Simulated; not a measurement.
**Y3SnI4: what a guessed cell relaxes into**

The task: take a trial cell of Y3SnI4 to zero force and stress.

Method: DFT PBE, scalar-relativistic, plane waves, PAW.

### Step 1. The structure to begin with

It takes space group Pm-3m (No. 221, cubic). The conventional cell has a = 6.106 Å, b = 6.106 Å, c = 6.106 Å, α = 90.00°, β = 90.00°, γ = 90.00°. Y (site symmetry 4/mmm) is surrounded by 6 I at 3.05 Å. Sn (site symmetry m-3m) is surrounded by 6 I at 3.05 Å. Around I (site symmetry 4/mmm) lie 4 Y at 3.05 Å and 2 Sn at 3.05 Å. Around I (site symmetry m-3m) lie 6 Y at 3.05 Å.

Coordinates:

```cif
data_structure
_symmetry_space_group_name_H-M 'Pm-3m'
_symmetry_Int_Tables_number 221
_cell_length_a 6.1062
_cell_length_b 6.1062
_cell_length_c 6.1062
_cell_angle_alpha 90.000
_cell_angle_beta 90.000
_cell_angle_gamma 90.000
_cell_volume 227.67
loop_
_atom_site_label
_atom_site_type_symbol
_atom_site_symmetry_multiplicity
_atom_site_Wyckoff_symbol
_atom_site_fract_x
_atom_site_fract_y
_atom_site_fract_z
_atom_site_occupancy
Y1 Y 3 c 0.00000 0.50000 0.50000 1
Sn1 Sn 1 a 0.00000 0.00000 0.00000 1
I1 I 3 d 0.50000 0.00000 0.00000 1
I2 I 1 b 0.50000 0.50000 0.50000 1
```

A structure generator made this guess: species swapped into a database cell of Mg3ZnO4 (Pm-3m, No. 221), with Y on the Mg sites, Sn on the Zn sites and I on the O sites. The dimensions are guesses.

### Step 2. A first look at the guess

Contents of input.yaml:

```yaml
crystal:
  lattice:
    - [6.10621028, 0.0, 0.0]
    - [0.0, 6.10621028, 0.0]
    - [0.0, 0.0, 6.10621028]
  atoms:
    - { symbol: "Y", position: [0.0, 0.5, 0.5] }
    - { symbol: "Y", position: [0.5, 0.0, 0.5] }
    - { symbol: "Y", position: [0.5, 0.5, 0.0] }
    - { symbol: Sn, position: [0.0, 0.0, 0.0] }
    - { symbol: I, position: [0.5, 0.0, 0.0] }
    - { symbol: I, position: [0.5, 0.5, 0.5] }
    - { symbol: I, position: [0.0, 0.0, 0.5] }
    - { symbol: I, position: [0.0, 0.5, 0.0] }
basis:
  ecutwfc: 420
kpoints:
  mp_grid: { grid: [4, 4, 4] }
hamiltonian:
  xc: pbe
scf:
  occupations: { method: gaussian, width: 0.1 }
  lower_state_search: "off"
output:
  forces: true
  stress: true
  eigenvalues: true
```

The run is started by

```console
> dft run input.yaml --threads 1 --pin off --max-ram 2048MiB --backend cpu --events-out ev --progress --plain --runs-dir out
```

The program printed, shortened:

```text
[...]
SCF converged after 7 iterations
Free energy (F): -47623.262069 eV
[...]
E sigma→0 (E₀):  -47623.234004 eV
Entropy (-TS):   -0.056130 eV (-7.016 meV/atom)
Fermi energy:    12.941657 eV
[...]
--- Forces (eV/Å), atoms counted from 1 ---
  atom   1  Y      0.00000000    -0.00000000     0.00000000
  atom   2  Y      0.00000000    -0.00000000     0.00000000
  atom   3  Y      0.00000000    -0.00000000     0.00000000
  atom   4  Sn    -0.00000000     0.00000000    -0.00000000
  atom   5  I      0.00000000    -0.00000000     0.00000000
  atom   6  I      0.00000000    -0.00000000     0.00000000
  atom   7  I      0.00000000     0.00000000    -0.00000000
  atom   8  I      0.00000000     0.00000000     0.00000000
[...]
--- Stress (GPa, compression-positive) ---
        5.693040       0.000000      -0.000000
        0.000000       5.693040       0.000000
        0.000000       0.000000       5.693040
  P = ⅓ Tr σ = 5.6930 GPa (56.930 kbar)
--- Band table (eV; the first three rows and the last of 10) ---
[...]
```

It took 8.8 s on 1 thread of Arm Neoverse V2, shared host; peak memory 0.52 GiB.

Read-out: pressure 5.7 GPa, largest force 0.00 eV/Å, gap on this mesh none (metal). A guess like this is first relaxed loosely on the coarse mesh.

### Step 3. Rough relaxation on the coarse mesh

input.yaml, as its differences from that of step 2:

```diff
@@ -27 +27,6 @@
   eigenvalues: true
+relax:
+  adjacent_minimum: "off"
+  f_tol: 0.04
+  max_steps: 70
+  cell: { stress_tol: 0.4 }
```

The run is started by

```console
> dft run input.yaml --threads 1 --pin off --max-ram 2048MiB --backend cpu --events-out ev --progress --plain --runs-dir out
```

The program printed:

```text
Warning: RAYON_NUM_THREADS=1 ignored (pool sized by the plan → 1); use --threads N
Engine: dft, aarch64-unknown-linux-gnu
Pseudopotentials: kind: paw
Pseudopotential: Y, paw, valence charge 11, recommended cutoff 420 eV (normal), Y.paw
Pseudopotential: Sn, paw, valence charge 14, recommended cutoff 420 eV (normal), Sn.paw
Pseudopotential: I, paw, valence charge 17, recommended cutoff 420 eV (normal), I.paw
Functional definition: PBE
  parameter kappa = 0.804
  parameter beta = 0.06672455060314922
  exchange = pbe_x(kappa = kappa, mu = beta*pi^2/3)
  correlation = pbe_c(beta = beta)
Crystal: 8 atoms, lattice volume = 227.675 Å³
Basis set: ecut = 420 eV, 4457 PW (Γ), exchange–correlation on 90×90×90 points (8 copies of the dense FFT grid, shifted against one another)
Bands: 69, of which v1, the nominal top of the filled ones, is band 58 counted from 1 (57 counted from 0)
Symmetry: 48 space group operations
Space group: Pm-3m (ITA 221), of the structure as read, at distance tolerance 6.1e-5 Å
k-points: 10 of 64
Non-local potential: Y, projectors of the file, l = 0: 3, l = 1: 2, l = 2: 2, l = 3: 1
Non-local potential: Sn, projectors of the file, l = 0: 2, l = 1: 2, l = 2: 2, l = 3: 2
Non-local potential: I, projectors of the file, l = 0: 2, l = 1: 2, l = 2: 2, l = 3: 2
PAW form: soft (Blöchl's): semilocal exchange-correlation on the pseudo side does not see the compensation charge
PAW one-centre angular grid: Y, 590 points (default); XC on 64 Gauss nodes
PAW one-centre angular grid: Sn, 590 points (default); XC on 64 Gauss nodes
PAW one-centre angular grid: I, 590 points (default); XC on 64 Gauss nodes
Initial density: superposition of atomic densities (neutral atoms: chi_scale 0, normalization atom), corrected by the library's trained network
Initial wavefunctions: pseudopotential atomic-orbital guess
Functional: x = pbe(κ = 0.804, μ = 0.2195149727645171), c = pbe(β = 0.06672455060314922)
SCF iter   1: F=—  HF=-47623.323162 eV  |F-HF|=—  |Δ(HF+E_count)|=         —  Δρ=4.76e-3  dr2=2.33e-1  ethr=1.77e-3  ⟨swp⟩=8.6  Hψ=2984  notcnv=0
preconditioner: auto → Kerker (q_TF=auto, 2.435 Å⁻¹)  [metal: Δε(μ)=0.014 eV  Ē_g=6.125 eV  σ=0.100 eV  W_gap=0.08  n_scr=56 (ndim 8)  ℏωp=14.1 eV  f_vac=0.000  D(μ)=9.52/eV (n_scr^D=80)]
SCF iter   2: F=—  HF=-47623.297153 eV  |F-HF|=—  |Δ(HF+E_count)|=   2.60e-2  Δρ=3.23e-3  dr2=1.34e-1  ethr=2.02e-4  ⟨swp⟩=1.1  Hψ=809  notcnv=0  defer=3
SCF iter   3: F=—  HF=-47623.264391 eV  |F-HF|=—  |Δ(HF+E_count)|=   3.28e-2  Δρ=1.00e-3  dr2=9.71e-3  ethr=1.17e-4  ⟨swp⟩=2.0  Hψ=846  notcnv=0  defer=3
SCF iter   4: F=—  HF=-47623.262103 eV  |F-HF|=—  |Δ(HF+E_count)|=   2.29e-3  Δρ=4.36e-4  dr2=3.93e-4  ethr=8.45e-6  ⟨swp⟩=2.0  Hψ=921  notcnv=0  defer=7
SCF iter   5: F=—  HF=-47623.262168 eV  |F-HF|=—  |Δ(HF+E_count)|=   6.52e-5  Δρ=1.16e-4  dr2=3.35e-5  ethr=3.42e-7  ⟨swp⟩=2.1  Hψ=999  notcnv=0  defer=10
SCF iter   6: F=—  HF=-47623.262068 eV  |F-HF|=—  |Δ(HF+E_count)|=   9.97e-5  Δρ=2.57e-5  dr2=1.78e-6  ethr=2.91e-8  ⟨swp⟩=2.1  Hψ=983  notcnv=0  defer=13
SCF iter   7: F=-47623.262069 eV  HF=-47623.262069 eV  |F-HF|=2.57e-8  |Δ(HF+E_count)|=   9.53e-7  Δρ=5.85e-6  dr2=6.35e-8  ethr=8.70e-11  ⟨swp⟩=11.7  Hψ=3516  notcnv=0
SCF 1 converged in 7 iterations: F = -47623.262069 eV  dr2 = 6.35e-8
relax step   1: F+E_penalty+E_count = -47623.26206928 eV  Δ(F+E_penalty+E_count) = +0.000e0 eV  max|allowed force component| = 3.392e-29 eV/Å  Δτ_max = 0.0000 Å  P = +5.693 GPa  Ω = 227.675 Å³  (7 SCF iters, dr2 threshold 1.00e-7 eV, accepted)
Crystal: 8 atoms, lattice volume = 262.622 Å³
Basis set: ecut = 420 eV, 5137 PW (Γ), exchange–correlation on 90×90×90 points (8 copies of the dense FFT grid, shifted against one another)
Initial density: handed on by an earlier stage of this run
Initial wavefunctions: those handed on with the density
iter 1 solved again at ethr=6.90e-4 eV; its pass at ethr=3.10e-3 eV (dr2=7.94e-1 eV) is discarded
SCF iter   1: F=—  HF=-47623.930346 eV  |F-HF|=—  |Δ(HF+E_count)|=         —  Δρ=1.01e-2  dr2=8.05e-1  ethr=6.90e-4  ⟨swp⟩=1.3  Hψ=3911  notcnv=0
preconditioner: auto → Kerker (q_TF=auto, 2.377 Å⁻¹)  [metal: Δε(μ)=0.056 eV  Ē_g=5.841 eV  σ=0.100 eV  W_gap=0.30  n_scr=56 (ndim 8)  ℏωp=13.2 eV  f_vac=0.000  D(μ)=11.60/eV (n_scr^D=92)]
SCF iter   2: F=—  HF=-47623.767013 eV  |F-HF|=—  |Δ(HF+E_count)|=   1.63e-1  Δρ=5.42e-3  dr2=2.28e-1  ethr=6.90e-4  ⟨swp⟩=3.2  Hψ=917  notcnv=0
SCF iter   3: F=—  HF=-47623.705038 eV  |F-HF|=—  |Δ(HF+E_count)|=   6.20e-2  Δρ=1.09e-3  dr2=4.75e-3  ethr=1.98e-4  ⟨swp⟩=3.2  Hψ=1021  notcnv=0
SCF iter   4: F=—  HF=-47623.705266 eV  |F-HF|=—  |Δ(HF+E_count)|=   2.28e-4  Δρ=4.03e-4  dr2=6.57e-4  ethr=4.13e-6  ⟨swp⟩=2.5  Hψ=1007  notcnv=0  defer=2
SCF iter   5: F=—  HF=-47623.705212 eV  |F-HF|=—  |Δ(HF+E_count)|=   5.33e-5  Δρ=9.33e-5  dr2=4.98e-5  ethr=5.71e-7  ⟨swp⟩=2.8  Hψ=1299  notcnv=0  defer=2
SCF iter   6: F=—  HF=-47623.705210 eV  |F-HF|=—  |Δ(HF+E_count)|=   1.80e-6  Δρ=3.11e-5  dr2=6.85e-6  ethr=4.33e-8  ⟨swp⟩=2.0  Hψ=1212  notcnv=0  defer=2
SCF iter   7: F=—  HF=-47623.705210 eV  |F-HF|=—  |Δ(HF+E_count)|=   1.04e-7  Δρ=1.17e-5  dr2=1.04e-6  ethr=5.95e-9  ⟨swp⟩=2.0  Hψ=947  notcnv=0  defer=2
SCF iter   8: F=-47623.705210 eV  HF=-47623.705210 eV  |F-HF|=6.98e-8  |Δ(HF+E_count)|=   5.64e-8  Δρ=3.44e-6  dr2=8.50e-8  ethr=6.96e-10  ⟨swp⟩=10.8  Hψ=3056  notcnv=0
SCF 2 converged in 8 iterations: F = -47623.705210 eV  dr2 = 8.50e-8
relax step   2: F+E_penalty+E_count = -47623.70521023 eV  Δ(F+E_penalty+E_count) = -4.431e-1 eV  max|allowed force component| = 1.200e-29 eV/Å  Δτ_max = 0.0000 Å  P = -0.675 GPa  Ω = 262.622 Å³  energy of the carried Pulay correction = -3.837e-3 eV  (8 SCF iters, dr2 threshold 8.00e-7 eV, accepted)
Crystal: 8 atoms, lattice volume = 258.418 Å³
Basis set: ecut = 420 eV, 5041 PW (Γ), exchange–correlation on 90×90×90 points (8 copies of the dense FFT grid, shifted against one another)
iter 1 solved again at ethr=7.72e-6 eV; its pass at ethr=3.10e-3 eV (dr2=8.87e-3 eV) is discarded
SCF iter   1: F=—  HF=-47623.719442 eV  |F-HF|=—  |Δ(HF+E_count)|=         —  Δρ=1.09e-3  dr2=8.88e-3  ethr=7.72e-6  ⟨swp⟩=1.9  Hψ=3228  notcnv=0
preconditioner: auto → Kerker (q_TF=auto, 2.384 Å⁻¹)  [metal: Δε(μ)=0.014 eV  Ē_g=5.618 eV  σ=0.100 eV  W_gap=0.08  n_scr=56 (ndim 8)  ℏωp=13.3 eV  f_vac=0.000  D(μ)=11.49/eV (n_scr^D=92)]
SCF iter   2: F=—  HF=-47623.717727 eV  |F-HF|=—  |Δ(HF+E_count)|=   1.71e-3  Δρ=6.72e-4  dr2=3.52e-3  ethr=7.72e-6  ⟨swp⟩=1.9  Hψ=719  notcnv=0
SCF iter   3: F=—  HF=-47623.716721 eV  |F-HF|=—  |Δ(HF+E_count)|=   1.01e-3  Δρ=1.22e-4  dr2=4.12e-5  ethr=3.06e-6  ⟨swp⟩=2.0  Hψ=867  notcnv=0
SCF iter   4: F=—  HF=-47623.716622 eV  |F-HF|=—  |Δ(HF+E_count)|=   9.98e-5  Δρ=4.43e-5  dr2=8.48e-6  ethr=3.59e-8  ⟨swp⟩=2.5  Hψ=1053  notcnv=0
iter 5 did not close the SCF: its close was put off for the readings that it lacked (scf_convergence_deferred on its scf_iter line)
SCF iter   5: F=-47623.716621 eV  HF=-47623.716621 eV  |F-HF|=3.44e-7  |Δ(HF+E_count)|=   2.28e-7  Δρ=8.38e-6  dr2=6.00e-7  ethr=7.37e-9  ⟨swp⟩=2.4  Hψ=954  notcnv=0
SCF iter   6: F=-47623.716621 eV  HF=-47623.716621 eV  |F-HF|=4.83e-8  |Δ(HF+E_count)|=   1.32e-8  Δρ=3.01e-6  dr2=7.54e-8  ethr=5.22e-10  ⟨swp⟩=5.7  Hψ=3363  notcnv=0
SCF 3 converged in 6 iterations: F = -47623.716621 eV  dr2 = 7.54e-8
relax step   3: F+E_penalty+E_count = -47623.71662129 eV  Δ(F+E_penalty+E_count) = -1.141e-2 eV  max|allowed force component| = 5.609e-29 eV/Å  Δτ_max = 0.0000 Å  P = -0.155 GPa  Ω = 258.418 Å³  energy of the carried Pulay correction = -3.404e-3 eV  (6 SCF iters, dr2 threshold 8.00e-7 eV, accepted)
Initial wavefunctions: pseudopotential atomic-orbital guess (no wavefunctions were taken with the density)
iter 1 solved again at ethr=1.86e-7 eV; its pass at ethr=3.10e-3 eV (dr2=2.13e-4 eV) is discarded
SCF iter   1: F=—  HF=-47623.682991 eV  |F-HF|=—  |Δ(HF+E_count)|=         —  Δρ=1.21e-3  dr2=1.13e-4  ethr=1.86e-7  ⟨swp⟩=4.8  Hψ=4875  notcnv=0
preconditioner: auto → Kerker (q_TF=auto, 2.384 Å⁻¹)  [metal: Δε(μ)=0.006 eV  Ē_g=5.603 eV  σ=0.100 eV  W_gap=0.04  n_scr=56 (ndim 8)  ℏωp=13.3 eV  f_vac=0.000  D(μ)=11.42/eV (n_scr^D=92)]
SCF iter   2: F=—  HF=-47623.710340 eV  |F-HF|=—  |Δ(HF+E_count)|=   2.73e-2  Δρ=6.14e-4  dr2=2.19e-5  ethr=9.84e-8  ⟨swp⟩=2.1  Hψ=883  notcnv=0
SCF iter   3: F=—  HF=-47623.719172 eV  |F-HF|=—  |Δ(HF+E_count)|=   8.83e-3  Δρ=8.86e-5  dr2=1.41e-6  ethr=1.90e-8  ⟨swp⟩=2.2  Hψ=874  notcnv=0
SCF iter   4: F=—  HF=-47623.719274 eV  |F-HF|=—  |Δ(HF+E_count)|=   1.02e-4  Δρ=8.01e-6  dr2=2.36e-7  ethr=1.22e-9  ⟨swp⟩=2.0  Hψ=821  notcnv=0
SCF iter   5: F=—  HF=-47623.719275 eV  |F-HF|=—  |Δ(HF+E_count)|=   5.08e-7  Δρ=2.62e-6  dr2=3.75e-8  ethr=2.06e-10  ⟨swp⟩=2.2  Hψ=848  notcnv=0
SCF iter   6: F=—  HF=-47623.719275 eV  |F-HF|=—  |Δ(HF+E_count)|=   1.56e-9  Δρ=1.01e-6  dr2=5.42e-9  ethr=3.27e-11  ⟨swp⟩=2.0  Hψ=970  notcnv=0
SCF iter   7: F=-47623.719275 eV  HF=-47623.719275 eV  |F-HF|=7.28e-12  |Δ(HF+E_count)|=  4.73e-10  Δρ=1.78e-7  dr2=1.49e-10  ethr=4.45e-12  ⟨swp⟩=6.8  Hψ=2281  notcnv=0
SCF 4 converged in 7 iterations: F = -47623.719275 eV  dr2 = 1.49e-10
relax step   4: F+E_penalty+E_count = -47623.71927496 eV  Δ(F+E_penalty+E_count) = -2.654e-3 eV  max|allowed force component| = 6.377e-29 eV/Å  Δτ_max = 0.0000 Å  P = -0.161 GPa  Ω = 258.418 Å³  stress off target by 1.61e-1 GPa  SCF on the basis re-selected at this cell (its energy is not comparable with the rows above)  (7 SCF iters)
basis re-selected at this cell: Δ(F+E_penalty+E_count) = -2.654e-3 eV, ΔP = -0.006 GPa vs the last step (what re-selecting the basis moved, of the pressure what is left beyond the Pulay correction that the steps carried, after the strain that the cell walked since its last selection, with what the two solves' SCF thresholds leave and, on support functions, any second-order correction that the steps lacked; it is no measure of the basis error at this ecutwfc). This SCF's stress stands 1.61e-1 GPa from its target on what of the cell is left free (relax.cell.stress_tol is 4.00e-1 GPa) and its largest allowed force component is 6.38e-29 eV/Å (relax.f_tol is 4.00e-2 eV/Å): within both
SCF converged after 7 iterations
Free energy (F): -47623.719275 eV
Harris-Foulkes:  -47623.719275 eV  (|F-HF|=7.28e-12)
Internal energy: -47623.662178 eV  (E = F + TS)
E sigma→0 (E₀):  -47623.690726 eV
Entropy (-TS):   -0.057097 eV (-7.137 meV/atom)
Fermi energy:    11.155951 eV
--- Per-component energies (eV) ---
  E_band       = -1838.158250
  E_kinetic    = 1860.888711
  E_local      = -10150.657119  (includes V_loc(G=0)·N_el)
  E_nonlocal   = -246.538049
  E_hartree    = 5040.885315
  E_xc         = -1416.160886
  E_vxc        = -1209.720543  (∫ρ·V_xc dr)
  E_paw        = -31873.450822  (= ΣΔE_a)
  E_vpaw       = -2173.901903  (= ΣTr[D̂ρ^β])
  E_aug_tail   = -0.000035  (compensation charges beyond the density's cutoff)
  E_ewald      = -10838.629292
  E_smearing   = -0.057097  (= −TS)
  E_closure    = 0.000000  (closes the sum)
  Σ components = -47623.719275   (vs F -47623.719275, Δ=0.00e0)
--- Forces (eV/Å), atoms counted from 1 ---
  atom   1  Y     -0.00000000     0.00000000     0.00000000
  atom   2  Y      0.00000000    -0.00000000    -0.00000000
  atom   3  Y      0.00000000     0.00000000    -0.00000000
  atom   4  Sn    -0.00000000     0.00000000     0.00000000
  atom   5  I     -0.00000000    -0.00000000     0.00000000
  atom   6  I      0.00000000     0.00000000     0.00000000
  atom   7  I      0.00000000    -0.00000000     0.00000000
  atom   8  I      0.00000000     0.00000000    -0.00000000
  max |Σ_I F_I| component: 8.49e-29 eV/Å
--- Stress (GPa, compression-positive) ---
       -0.160652       0.000000      -0.000000
        0.000000      -0.160652      -0.000000
       -0.000000      -0.000000      -0.160652
  P = ⅓ Tr σ = -0.1607 GPa (-1.607 kbar)
--- Band table (eV; the first three rows and the last of 10) ---
  k-point 0: bands = ["-36.8598", "-36.8598", "-36.8459", "-36.8459", "-36.8459", "-36.5933", "-36.5930", "-36.5930", "-36.5844", "-36.5844", "-36.5844", "-36.5841", "-36.5841", "-36.5841", "-36.5820", "-36.5820", "-36.5815", "-36.5669", "-36.5669", "-36.5669", "-33.2268", "-33.2229", "-33.2229", "-13.2719", "-13.2719", "-13.2719", "-13.2543", "-13.2543", "-13.2543", "-13.2208", "-13.2208", "-13.2208", "-10.9324", "-10.9324", "-10.9067", "-10.9067", "-10.9067", "-4.7472", "-4.4197", "-4.1471", "-4.1471", "4.0926", "4.3552", "4.3552", "4.3552", "5.4737", "5.4737", "5.4737", "5.8404", "5.8404", "5.8404", "6.4535", "6.4535", "6.4535", "9.3299", "9.3299", "9.3299", "10.3692", "11.0322", "11.0322", "11.0322", "11.0870", "11.0870", "11.3482", "11.3482", "11.6698", "12.2610", "12.2610", "12.8335"]
  k-point 1: bands = ["-36.8598", "-36.8597", "-36.8459", "-36.8459", "-36.8459", "-36.5932", "-36.5930", "-36.5930", "-36.5844", "-36.5844", "-36.5844", "-36.5841", "-36.5841", "-36.5841", "-36.5819", "-36.5819", "-36.5815", "-36.5669", "-36.5669", "-36.5669", "-33.2264", "-33.2235", "-33.2230", "-13.2691", "-13.2687", "-13.2687", "-13.2565", "-13.2551", "-13.2551", "-13.2285", "-13.2230", "-13.2230", "-10.9323", "-10.9312", "-10.9068", "-10.9068", "-10.9067", "-4.6631", "-4.3935", "-4.1921", "-4.1080", "3.3968", "4.4618", "4.4618", "4.6398", "5.3058", "5.3058", "5.4392", "5.4444", "5.8157", "5.8157", "6.2904", "6.2904", "6.5598", "9.4399", "9.9456", "9.9456", "10.7674", "10.7965", "11.1542", "11.4190", "11.4190", "11.5507", "11.5603", "11.9121", "12.1477", "12.3366", "12.6032", "12.6032"]
  k-point 2: bands = ["-36.8598", "-36.8597", "-36.8459", "-36.8459", "-36.8459", "-36.5931", "-36.5931", "-36.5930", "-36.5845", "-36.5843", "-36.5843", "-36.5843", "-36.5843", "-36.5841", "-36.5819", "-36.5818", "-36.5816", "-36.5669", "-36.5669", "-36.5669", "-33.2257", "-33.2244", "-33.2231", "-13.2646", "-13.2644", "-13.2644", "-13.2587", "-13.2569", "-13.2569", "-13.2380", "-13.2253", "-13.2253", "-10.9322", "-10.9300", "-10.9068", "-10.9068", "-10.9067", "-4.5471", "-4.3779", "-4.2579", "-4.0681", "3.0976", "4.6585", "4.6585", "4.7579", "4.7584", "5.0094", "5.0094", "5.1097", "5.9532", "5.9532", "6.0350", "6.0350", "7.5434", "9.5914", "10.5309", "10.9232", "11.0779", "11.1355", "11.1355", "11.2353", "11.3820", "11.4388", "11.4388", "11.6378", "11.7920", "12.0641", "12.0641", "12.5154"]
  k-point 9: bands = ["-36.8596", "-36.8596", "-36.8459", "-36.8459", "-36.8459", "-36.5930", "-36.5930", "-36.5930", "-36.5843", "-36.5843", "-36.5843", "-36.5842", "-36.5842", "-36.5842", "-36.5816", "-36.5816", "-36.5816", "-36.5669", "-36.5669", "-36.5669", "-33.2248", "-33.2248", "-33.2248", "-13.2948", "-13.2891", "-13.2891", "-13.2891", "-13.2332", "-13.2332", "-13.2332", "-13.2086", "-13.2086", "-10.9288", "-10.9288", "-10.9070", "-10.9070", "-10.9070", "-4.3500", "-4.1398", "-4.1398", "-4.1398", "1.7899", "3.8670", "3.8670", "3.8670", "5.4048", "5.4048", "5.4048", "5.4548", "5.4548", "5.4548", "6.3840", "6.3840", "8.5836", "10.0167", "10.0167", "10.0167", "11.5791", "12.1656", "12.1656", "12.1656", "12.2270", "12.2270", "12.2270", "12.3493", "12.3493", "12.6131", "12.6931", "12.6931"]
--- Relaxed structure (3 steps of the walk, 3 accepted, 1 SCFs on fresh bases) ---
  F+E_penalty+E_count = -47623.71927496 eV   max|allowed force component| = 6.377e-29 eV/Å   (the final SCF, on the basis selected at the relaxed cell)
  cell:  # Å, volume = 258.4175 Å³
    - [6.369529192674608, 7.543225615516674e-34, 2.5679065925163143e-34]
    - [3.691365726742202e-34, 6.369529192674608, 0.0]
    - [2.5679065925163143e-34, 0.0, 6.369529192674608]
  atoms:
    - { symbol: Y, position: [-6.845752251959141e-46, 0.49999999999999994, 0.49999999999999994] }
    - { symbol: Y, position: [0.49999999999999994, -5.094289537435725e-47, 0.49999999999999994] }
    - { symbol: Y, position: [0.49999999999999994, 0.49999999999999994, 3.8861998884740525e-48] }
    - { symbol: Sn, position: [-1.7779299083958968e-46, 2.0767416577061323e-47, -2.4801375192749496e-47] }
    - { symbol: I, position: [0.49999999999999994, -5.094289537435725e-47, 1.3449352021183928e-47] }
    - { symbol: I, position: [0.49999999999999994, 0.49999999999999994, 0.49999999999999994] }
    - { symbol: I, position: [-2.6384998665088137e-46, 5.542957949704856e-47, 0.49999999999999994] }
    - { symbol: I, position: [-2.8776053974736615e-46, 0.49999999999999994, 8.665540729996807e-48] }
```

It took 45 s on 1 thread of Arm Neoverse V2, shared host; peak memory 0.56 GiB.

Relaxation path:

```
step  energy from step 1 (eV/cell)  largest force component (eV/Å)  pressure (GPa)  volume (Å³)
   1                        0.0000                          0.0000            5.69       227.67
   2                       -0.4431                          0.0000           -0.68       262.62
   3                       -0.4546                          0.0000           -0.15       258.42
   4                       -0.4572                          0.0000           -0.16       258.42
```

Step 1 is the start. Step 4 repeats the geometry before it on a plane-wave basis chosen anew for that cell, so its energy need not be comparable with the rows above.

|  | before | after | change |
| --- | --- | --- | --- |
| a (Å) | 6.106 | 6.370 | +4.3 % |
| b (Å) | 6.106 | 6.370 | +4.3 % |
| c (Å) | 6.106 | 6.370 | +4.3 % |
| volume (Å³/atom) | 28.46 | 32.30 | +13.5 % |
| shortest distance (Å) | 3.053 | 3.185 | +4.3 % |
| space group (0.01 Å) | Pm-3m | Pm-3m | same |

The run keeps the 48 symmetry operations of the start, so it could not have lowered the symmetry.

[end of part 1 of 2]
